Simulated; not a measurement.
**The cluster C₁₀: a spread of methods and bases**

Aim: run the cluster C₁₀ under a spread of inputs, and see what each costs and gives.

Method: the settings change from run to run; program: unnamed code, Gaussian basis.

## (1) The relaxed structure

An earlier PBE-D4/def2-SVP relaxation fixed the geometry.

10 atoms, charge 0, spin multiplicity 1.

Atoms are counted from 1 here; the program's logs count them from 0.

Bond lengths: C1–C3 1.306 Å, C1–C10 1.306 Å, C2–C5 1.306 Å, C2–C7 1.306 Å, C3–C6 1.306 Å, C4–C8 1.306 Å, C4–C9 1.305 Å, C5–C9 1.305 Å, C6–C7 1.306 Å, C8–C10 1.306 Å. Angles: C3–C1–C10 130.0°, C5–C2–C7 129.8°, C1–C3–C6 158.2°, C8–C4–C9 158.1°, C2–C5–C9 158.0°, C3–C6–C7 129.8°, C2–C7–C6 158.1°, C4–C8–C10 129.8°, C4–C9–C5 130.1°, C1–C10–C8 158.0°.

## (2) wB97X/aug-cc-pVDZ

Options: unrestricted orbitals, coordinates scaled by 1.12.

Input file in.yaml:

```yaml
crystal:
  periodic: [false, false, false]
  atoms:
    - {symbol: C, position_ang: [2.075150, 1.282893, -0.062987]}
    - {symbol: C, position_ang: [-2.437090, 0.182235, 0.046377]}
    - {symbol: C, position_ang: [0.851515, 2.083250, -0.050610]}
    - {symbol: C, position_ang: [0.537324, -2.188096, 0.024143]}
    - {symbol: C, position_ang: [-1.916442, -1.184149, 0.058152]}
    - {symbol: C, position_ang: [-0.581863, 2.372225, -0.025445]}
    - {symbol: C, position_ang: [-1.721523, 1.456991, 0.012736]}
    - {symbol: C, position_ang: [1.866745, -1.579866, -0.013096]}
    - {symbol: C, position_ang: [-0.922803, -2.256712, 0.054205]}
    - {symbol: C, position_ang: [2.248977, -0.168771, -0.043474]}
basis:
  gaussian: {orbitals: aug-cc-pVDZ}
magnetization: {spin_polarized: true, initial_magnetization: 0}
hamiltonian: {xc: {name: wB97X}}
scf: {omitted_lower_state_checks: [starts]}
```

On the command line:

```sh
> dft run in.yaml --threads 4 --pin off --events-out ev --progress --plain --max-ram 8704MiB
```

Output:

```text
Functional definition: wB97X
  name "wB97X"
  cite "Chai & Head-Gordon, J. Chem. Phys. 128, 084106 (2008) doi:10.1063/1.2834918"
  cite "Becke, J. Chem. Phys. 107, 8554 (1997) doi:10.1063/1.475007"
  parameter omega = 0.3/bohr
  parameter cx = 0.157706
  parameter cx1 = 0.726479
  parameter cx2 = 1.04760
  parameter cx3 = -5.70635
  parameter cx4 = 13.2794
  parameter css1 = -4.33879
  parameter css2 = 18.2308
  parameter css3 = -31.7430
  parameter css4 = 17.2901
  parameter cos1 = 2.37031
  parameter cos2 = -11.3995
  parameter cos3 = 6.58405
  parameter cos4 = -3.78132
  # The coefficients of nought are those of the uniform gas.
  exchange = spin_sum(e_x_unif_sr(omega)*poly(b97_u_x, 1 - cx, cx1, cx2, cx3, cx4)) + cx*exact_x_sr(omega)
      + exact_x_lr(omega)
  correlation = spin_sum(e_c_pw_same_spin*poly(b97_u_same, 1, css1, css2, css3, css4))
      + integral(e_c_pw_opposite_spin*poly(b97_u_opposite, 1, cos1, cos2, cos3, cos4))
these checks for a lower state are left out or cut short: starts
2220 factors; their error is unknown
1139 factors; integrals over basis functions are off by at most 8.0e-7 eV
mean field evaluation 1: about -10344.3392 eV, gradient 1.9e1 eV
mean field evaluation 2: about -10346.2850 eV, gradient 1.1e1 eV
mean field evaluation 4: about -10346.9327 eV, gradient 1.6e0 eV
mean field evaluation 8: about -10346.9860 eV, gradient 2.7e-1 eV
mean field evaluation 16: about -10346.9787 eV, gradient 3.0e-3 eV
mean field evaluation 32: about -10347.5087 eV, gradient 6.4e-3 eV
mean field -10347.50872340 eV, -380.2639317915 hartree, gradient 4.6e-5 eV, S^2 2.719712; 1 other end points of the search recorded, 0 dependent functions left out
reference -10347.50866349 eV, -380.2639295901 hartree; 30, 30 occupied and 200, 200 virtual orbitals, 2220 factors
Total energy: -10347.50866349 eV, -380.2639295901 hartree
Checks for a lower state left out: starts
```

Run time: 91 s. Hardware: 4 threads of Arm Neoverse V2, shared host; peak memory 2.1 GiB.

⟨S²⟩ 2.720. The spin excess of 2.72 shows a contaminated determinant.

## (3) wPBEh/ANO-RCC-VTZP

This run has atoms shaken by 0.08 Å, the search for lower states set to full.

Input file in.yaml:

```yaml
crystal:
  periodic: [false, false, false]
  atoms:
    - {symbol: C, position_ang: [1.793250, 1.193442, 0.055058]}
    - {symbol: C, position_ang: [-2.131322, 0.097862, -0.100080]}
    - {symbol: C, position_ang: [0.615209, 1.892650, 0.000606]}
    - {symbol: C, position_ang: [0.548264, -1.911518, 0.005705]}
    - {symbol: C, position_ang: [-1.683142, -1.111333, 0.054616]}
    - {symbol: C, position_ang: [-0.589702, 2.163736, 0.001269]}
    - {symbol: C, position_ang: [-1.568240, 1.309700, -0.070536]}
    - {symbol: C, position_ang: [1.724171, -1.493773, 0.084530]}
    - {symbol: C, position_ang: [-0.809461, -2.165070, 0.118131]}
    - {symbol: C, position_ang: [1.998892, -0.083477, 0.040705]}
basis:
  gaussian: {orbitals: ANO-RCC-VTZP}
hamiltonian: {xc: {name: wPBEh}}
scf: {lower_state_search: full}
```

Launched as before.

Output:

```text
Functional definition: wPBEh
  name "wPBEh"
  cite "Heyd, Scuseria & Ernzerhof, J. Chem. Phys. 118, 8207 (2003) doi:10.1063/1.1564060"
  cite "Krukau, Vydrov, Izmaylov & Scuseria, J. Chem. Phys. 125, 224106 (2006) doi:10.1063/1.2404663"
  cite "Heyd & Scuseria, J. Chem. Phys. 120, 7274 (2004) doi:10.1063/1.1668634"
  cite "Ernzerhof & Perdew, J. Chem. Phys. 109, 3313 (1998) doi:10.1063/1.476928"
  cite "Perdew, Burke & Ernzerhof, Phys. Rev. Lett. 77, 3865 (1996) doi:10.1103/PhysRevLett.77.3865"
  parent pbe
  parameter a = 0.25
  parameter omega = 0.11/bohr
  exchange = wpbe_x - a*pbe_x_sr(omega) + a*exact_x_sr(omega)
  correlation = pbe_c
2150 factors; their error is unknown
102 factors; integrals over basis functions are off by at most 7.1e-7 eV
mean field evaluation 1: about -10346.3759 eV, gradient 5.5e1 eV
mean field evaluation 2: about -10347.3514 eV, gradient 5.0e1 eV
mean field evaluation 4: about -10353.2508 eV, gradient 8.2e0 eV
mean field evaluation 8: about -10353.4692 eV, gradient 2.8e-1 eV
mean field evaluation 16: about -10353.4447 eV, gradient 1.0e-3 eV
mean field -10353.44470417 eV, -380.4820750616 hartree, gradient 2.2e-5 eV, S^2 0.000000; 0 other end points of the search recorded, 0 dependent functions left out
reference -10353.44475868 eV, -380.4820770644 hartree; 30, 30 occupied and 270, 270 virtual orbitals, 2150 factors
Total energy: -10353.44475868 eV, -380.4820770644 hartree
Relativity: scalar
```

Wall time 12 s (4 threads of Arm Neoverse V2, shared host); peak memory 1.1 GiB.

## (4) r2SCAN0/def2-TZVP

Set apart from the defaults: D4 dispersion.

Input file in.yaml:

```yaml
crystal:
  periodic: [false, false, false]
  atoms:
    - {symbol: C, position_ang: [1.852812, 1.145440, -0.056238]}
    - {symbol: C, position_ang: [-2.175974, 0.162710, 0.041408]}
    - {symbol: C, position_ang: [0.760281, 1.860045, -0.045187]}
    - {symbol: C, position_ang: [0.479754, -1.953657, 0.021556]}
    - {symbol: C, position_ang: [-1.711109, -1.057276, 0.051921]}
    - {symbol: C, position_ang: [-0.519521, 2.118058, -0.022718]}
    - {symbol: C, position_ang: [-1.537074, 1.300885, 0.011371]}
    - {symbol: C, position_ang: [1.666736, -1.410595, -0.011693]}
    - {symbol: C, position_ang: [-0.823931, -2.014922, 0.048397]}
    - {symbol: C, position_ang: [2.008015, -0.150688, -0.038816]}
basis:
  gaussian: {orbitals: def2-TZVP}
hamiltonian: {xc: {name: r2SCAN0}, dispersion: d4}
```

Same command.

Output:

```text
Functional definition: r2SCAN0
  name "r2SCAN0"
  cite "Bursch, Neugebauer, Ehlert & Grimme, J. Chem. Phys. 156, 134105 (2022) doi:10.1063/5.0086040"
  cite "Furness, Kaplan, Ning, Perdew & Sun, J. Phys. Chem. Lett. 11, 8208 (2020) doi:10.1021/acs.jpclett.0c02405"
  cite "Furness, Kaplan, Ning, Perdew & Sun, J. Phys. Chem. Lett. 11, 9248 (2020) doi:10.1021/acs.jpclett.0c03077"
  parent r2scan
  parameter a = 0.25
  parameter k0 = 0.174
  parameter k1 = 0.065
  parameter a1 = 4.9479
  exchange = (1 - a)*r2scan_x(k0 = k0, k1 = k1, a1 = a1) + a*exact_x
  correlation = r2scan_c
1800 factors; their error is unknown
mean field evaluation 1: about -10347.7278 eV, gradient 5.2e1 eV
mean field evaluation 2: about -10350.7994 eV, gradient 3.7e1 eV
mean field evaluation 4: about -10353.9602 eV, gradient 3.0e0 eV
mean field evaluation 8: about -10353.9961 eV, gradient 1.4e-1 eV
mean field evaluation 16: about -10354.0432 eV, gradient 1.1e-3 eV
mean field -10354.04318498 eV, -380.5040688255 hartree, gradient 2.0e-5 eV, S^2 0.000000; 0 other end points of the search recorded, 0 dependent functions left out
reference -10354.04319434 eV, -380.5040691693 hartree; 30, 30 occupied and 280, 280 virtual orbitals, 1800 factors
Total energy: -10354.16616053 eV, -380.5085880937 hartree
```

It took 9.5 s on 4 threads of Arm Neoverse V2, shared host; peak memory 0.82 GiB.

## (5) B97/def2-TZVP

Set apart from the defaults: a point charge of 1.00 e beside it.

in.yaml: that of step 4 with these lines changed.

```diff
@@ -14,3 +14,3 @@
 basis:
-  gaussian: {orbitals: def2-TZVP}
-hamiltonian: {xc: {name: r2SCAN0}, dispersion: d4}
+  gaussian: {orbitals: def2-TZVP, point_charges: [{charge: 1.00, position_ang: [6.907, -0.632, -0.879]}]}
+hamiltonian: {xc: {name: B97}}
```

Launched as before.

Output:

```text
Functional definition: B97
  name "B97"
  cite "Becke, J. Chem. Phys. 107, 8554 (1997) doi:10.1063/1.475007"
  parameter cx = 0.1943
  parameter cx0 = 0.8094
  parameter cx1 = 0.5073
  parameter cx2 = 0.7481
  parameter css0 = 0.1737
  parameter css1 = 2.3487
  parameter css2 = -2.4868
  parameter cos0 = 0.9454
  parameter cos1 = 0.7471
  parameter cos2 = -4.5961
  exchange = spin_sum(e_x_unif_s*poly(b97_u_x, cx0, cx1, cx2)) + cx*exact_x
  correlation = spin_sum(e_c_pw_same_spin*poly(b97_u_same, css0, css1, css2))
      + integral(e_c_pw_opposite_spin*poly(b97_u_opposite, cos0, cos1, cos2))
1800 factors; their error is unknown
mean field evaluation 1: about -10349.4145 eV, gradient 6.1e1 eV
mean field evaluation 2: about -10343.5902 eV, gradient 7.1e1 eV
mean field evaluation 4: about -10358.4060 eV, gradient 4.5e0 eV
mean field evaluation 8: about -10358.4593 eV, gradient 1.0e-1 eV
mean field evaluation 16: about -10358.4983 eV, gradient 2.7e-2 eV
mean field -10358.49831762 eV, -380.6677919303 hartree, gradient 4.7e-5 eV, S^2 0.000000; 0 other end points of the search recorded, 0 dependent functions left out
reference -10358.49834324 eV, -380.6677928716 hartree; 30, 30 occupied and 280, 280 virtual orbitals, 1800 factors
Total energy: -10358.49834324 eV, -380.6677928716 hartree
```

Run time: 12 s. Hardware: 4 threads of Arm Neoverse V2, shared host; peak memory 0.84 GiB.

## (6) PBEsol/def2-SVP

Set apart from the defaults: D3(BJ) with three-body dispersion.

in.yaml: that of step 5 with these lines changed.

```diff
@@ -14,3 +14,5 @@
 basis:
-  gaussian: {orbitals: def2-TZVP, point_charges: [{charge: 1.00, position_ang: [6.907, -0.632, -0.879]}]}
-hamiltonian: {xc: {name: B97}}
+  gaussian: {orbitals: def2-SVP}
+hamiltonian: {xc: {name: PBEsol}, dispersion: d3bjatm}
+scf: {omitted_lower_state_checks: [starts]}
+output: {forces: true}
```

The command is unchanged.

Output:

```text
Functional definition: PBEsol
  name "PBEsol"
  cite "Perdew et al., Phys. Rev. Lett. 100, 136406 (2008) doi:10.1103/PhysRevLett.100.136406"
  cite "Perdew, Burke & Ernzerhof, Phys. Rev. Lett. 77, 3865 (1996) doi:10.1103/PhysRevLett.77.3865"
  parent pbesol
  exchange = pbesol_x
  correlation = pbesol_c
these checks for a lower state are left out or cut short: starts
1580 factors; their error is unknown
mean field evaluation 1: about -10286.3315 eV, gradient 5.6e1 eV
mean field evaluation 2: about -10288.6139 eV, gradient 5.1e1 eV
mean field evaluation 4: about -10295.4938 eV, gradient 3.8e0 eV
mean field evaluation 8: about -10295.4884 eV, gradient 2.5e-1 eV
mean field evaluation 16: about -10295.4887 eV, gradient 2.0e-3 eV
mean field -10295.48872380 eV, -378.3522320667 hartree, gradient 6.1e-5 eV, S^2 0.000000; 0 other end points of the search recorded, 0 dependent functions left out
the calculation of the forces begins
reference -10295.48874786 eV, -378.3522329509 hartree; 30, 30 occupied and 110, 110 virtual orbitals, 1580 factors
Total energy: -10295.65698729 eV, -378.3584156360 hartree
Atom 0 at     1.852812     1.145440    -0.056238 Å, force    -0.087944    -0.049163     0.001743 eV/Å
Atom 1 at    -2.175974     0.162710     0.041408 Å, force     0.102534    -0.005430     0.002787 eV/Å
Atom 2 at     0.760281     1.860045    -0.045187 Å, force    -0.003346    -0.000755     0.001747 eV/Å
Atom 3 at     0.479754    -1.953657     0.021556 Å, force     0.000964     0.006667    -0.003074 eV/Å
Atom 4 at    -1.711109    -1.057276     0.051921 Å, force     0.011242     0.005673    -0.004328 eV/Å
Atom 5 at    -0.519521     2.118058    -0.022718 Å, force     0.035894    -0.103595     0.000990 eV/Å
Atom 6 at    -1.537074     1.300885     0.011371 Å, force     0.000723    -0.007553    -0.003630 eV/Å
Atom 7 at     1.666736    -1.410595    -0.011693 Å, force    -0.085558     0.066065     0.001322 eV/Å
Atom 8 at    -0.823931    -2.014922     0.048397 Å, force     0.036870     0.086526     0.001495 eV/Å
Atom 9 at     2.008015    -0.150688    -0.038816 Å, force    -0.011380     0.001565     0.000949 eV/Å
Dipole moment:    -0.000097    -0.000444     0.000151 e Å
Checks for a lower state left out: starts
```

Run time: 2 s. Hardware: 4 threads of Arm Neoverse V2, shared host.

Largest force 0.110 eV/Å, dipole 0.00 D.

## (7) HSE06/aug-cc-pVDZ

Options: charge +1, multiplicity 2, atoms shaken by 0.15 Å, finite nuclei, a point charge of 1.00 e beside it.

Input file in.yaml:

```yaml
crystal:
  periodic: [false, false, false]
  atoms:
    - {symbol: C, position_ang: [1.975116, 0.788378, -0.517712]}
    - {symbol: C, position_ang: [-2.210481, 0.107624, -0.167874]}
    - {symbol: C, position_ang: [0.725138, 1.631695, 0.010302]}
    - {symbol: C, position_ang: [0.337993, -1.958824, 0.037204]}
    - {symbol: C, position_ang: [-1.708801, -1.171159, -0.127481]}
    - {symbol: C, position_ang: [-0.508375, 2.262306, 0.106708]}
    - {symbol: C, position_ang: [-1.539077, 1.454423, 0.346741]}
    - {symbol: C, position_ang: [1.651464, -1.654383, -0.049054]}
    - {symbol: C, position_ang: [-0.815956, -2.021738, 0.081523]}
    - {symbol: C, position_ang: [2.077087, -0.211234, -0.095216]}
basis:
  gaussian: {orbitals: aug-cc-pVDZ, nuclear_model: gaussian, point_charges: [{charge: 1.00, position_ang: [6.895, -0.553, 0.570]}]}
total_charge: 1
magnetization: {spin_polarized: true, initial_magnetization: 1}
hamiltonian: {xc: {name: HSE06}}
```

Same command.

Output:

```text
Functional definition: HSE06
  name "HSE06"
  cite "Heyd, Scuseria & Ernzerhof, J. Chem. Phys. 118, 8207 (2003) doi:10.1063/1.1564060"
  cite "Krukau, Vydrov, Izmaylov & Scuseria, J. Chem. Phys. 125, 224106 (2006) doi:10.1063/1.2404663"
  cite "Heyd & Scuseria, J. Chem. Phys. 120, 7274 (2004) doi:10.1063/1.1668634"
  cite "Ernzerhof & Perdew, J. Chem. Phys. 109, 3313 (1998) doi:10.1063/1.476928"
  cite "Perdew, Burke & Ernzerhof, Phys. Rev. Lett. 77, 3865 (1996) doi:10.1103/PhysRevLett.77.3865"
  parent pbe
  parameter a = 0.25
  parameter omega = 0.11/bohr
  # The whole range is PBE's own exchange, as in plane waves. The composition of these papers is wPBEh.
  exchange = pbe_x - a*pbe_x_sr(omega) + a*exact_x_sr(omega)
  correlation = pbe_c
2220 factors; their error is unknown
346 factors; integrals over basis functions are off by at most 2.2e-7 eV
mean field evaluation 1: about -10305.0591 eV, gradient 6.0e1 eV
mean field evaluation 2: about -9980.1240 eV, gradient 2.1e2 eV
mean field evaluation 4: about -10287.8106 eV, gradient 7.1e1 eV
mean field evaluation 8: about -10327.0105 eV, gradient 3.2e0 eV
mean field evaluation 16: about -10327.1041 eV, gradient 9.4e-2 eV
mean field evaluation 32: about -10327.1161 eV, gradient 2.5e-2 eV
mean field evaluation 64: about -10327.0908 eV, gradient 3.4e-1 eV
mean field evaluation 96: about -10326.0730 eV, gradient 5.8e0 eV
mean field -10327.16778496 eV, -379.5164160917 hartree, gradient 2.6e-6 eV, S^2 1.285985; 14 other end points of the search recorded, 0 dependent functions left out
reference -10327.16787929 eV, -379.5164195581 hartree; 30, 29 occupied and 200, 201 virtual orbitals, 2220 factors
Total energy: -10327.16787929 eV, -379.5164195581 hartree
```

Run time: 1.7 min. Hardware: 4 threads of Arm Neoverse V2, shared host; peak memory 1.7 GiB.

⟨S²⟩ 1.286. The spin excess of 0.54 shows a contaminated determinant.

## (8) SVWN5/def2-mTZVPP

Options: density fitting with def2-universal-jkfit.

Input file in.yaml:

```yaml
crystal:
  periodic: [false, false, false]
  atoms:
    - {symbol: C, position_ang: [1.852812, 1.145440, -0.056238]}
    - {symbol: C, position_ang: [-2.175974, 0.162710, 0.041408]}
    - {symbol: C, position_ang: [0.760281, 1.860045, -0.045187]}
    - {symbol: C, position_ang: [0.479754, -1.953657, 0.021556]}
    - {symbol: C, position_ang: [-1.711109, -1.057276, 0.051921]}
    - {symbol: C, position_ang: [-0.519521, 2.118058, -0.022718]}
    - {symbol: C, position_ang: [-1.537074, 1.300885, 0.011371]}
    - {symbol: C, position_ang: [1.666736, -1.410595, -0.011693]}
    - {symbol: C, position_ang: [-0.823931, -2.014922, 0.048397]}
    - {symbol: C, position_ang: [2.008015, -0.150688, -0.038816]}
basis:
  gaussian: {orbitals: def2-mTZVPP, fitting: {mean_field: def2-universal-jkfit}}
hamiltonian: {xc: {name: SVWN5}}
scf: {omitted_lower_state_checks: [starts]}
```

Same command.

Output:

```text
Functional definition: SVWN5
  name "SVWN5"
  cite "Dirac, Proc. Camb. Phil. Soc. 26, 376 (1930) doi:10.1017/S0305004100016108"
  cite "Slater, Phys. Rev. 81, 385 (1951) doi:10.1103/PhysRev.81.385"
  cite "Vosko, Wilk & Nusair, Can. J. Phys. 58, 1200 (1980) doi:10.1139/p80-159"
  exchange = slater_x
  correlation = vwn5_c
these checks for a lower state are left out or cut short: starts
750 factors; integrals over basis functions are off by at most 1.4e-1 eV
mean field evaluation 1: about -10254.9343 eV, gradient 7.3e1 eV
mean field evaluation 2: about -10253.8881 eV, gradient 7.6e1 eV
mean field evaluation 4: about -10268.0741 eV, gradient 1.3e1 eV
mean field evaluation 8: about -10268.4982 eV, gradient 3.7e-1 eV
mean field evaluation 16: about -10268.4988 eV, gradient 1.5e-3 eV
mean field -10268.49880841 eV, -377.3603709704 hartree, gradient 3.6e-5 eV, S^2 0.000000; 0 other end points of the search recorded, 0 dependent functions left out
reference -10268.49884750 eV, -377.3603724070 hartree; 30, 30 occupied and 160, 160 virtual orbitals, 750 factors
Total energy: -10268.49884750 eV, -377.3603724070 hartree
Checks for a lower state left out: starts
```

Run time: 1.3 s. Hardware: 4 threads of Arm Neoverse V2, shared host.

## (9) The runs in one table

| level | charge | multiplicity | geometry | functions | energy (eV) | time |
| --- | --- | --- | --- | --- | --- | --- |
| wB97X/aug-cc-pVDZ | 0 | 1 | scaled | 230 | -10347.509 | 91 s |
| wPBEh/ANO-RCC-VTZP | 0 | 1 | shaken | 300 | -10353.445 | 12 s |
| r2SCAN0/def2-TZVP | 0 | 1 | relaxed | 310 | -10354.166 | 9.5 s |
| B97/def2-TZVP | 0 | 1 | relaxed, point charge | 310 | -10358.498 | 12 s |
| PBEsol/def2-SVP | 0 | 1 | relaxed | 140 | -10295.657 | 2 s |
| HSE06/aug-cc-pVDZ | 1 | 2 | shaken, point charge | 230 | -10327.168 | 1.7 min |
| SVWN5/def2-mTZVPP | 0 | 1 | relaxed | 190 | -10268.499 | 1.3 s |

## (10) What came out

| quantity | value |
| --- | --- |
| runs | 7 |
| quickest | SVWN5/def2-mTZVPP, 1.3 s |
| slowest | HSE06/aug-cc-pVDZ, 1.7 min |
| spread of total energies, same state and geometry | 85.7 eV |

What this shows: Run time spans a factor of 78, from SVWN5/def2-mTZVPP to HSE06/aug-cc-pVDZ. The jobs differ in tasks and options as well as level. Total energies at one charge and spin differ by 86 eV between levels, so only differences within one level mean anything. At the PBE-D4/def2-SVP geometry and in the same state, runs without warnings or point charges leave forces up to 0.11 eV/Å (PBEsol/def2-SVP).
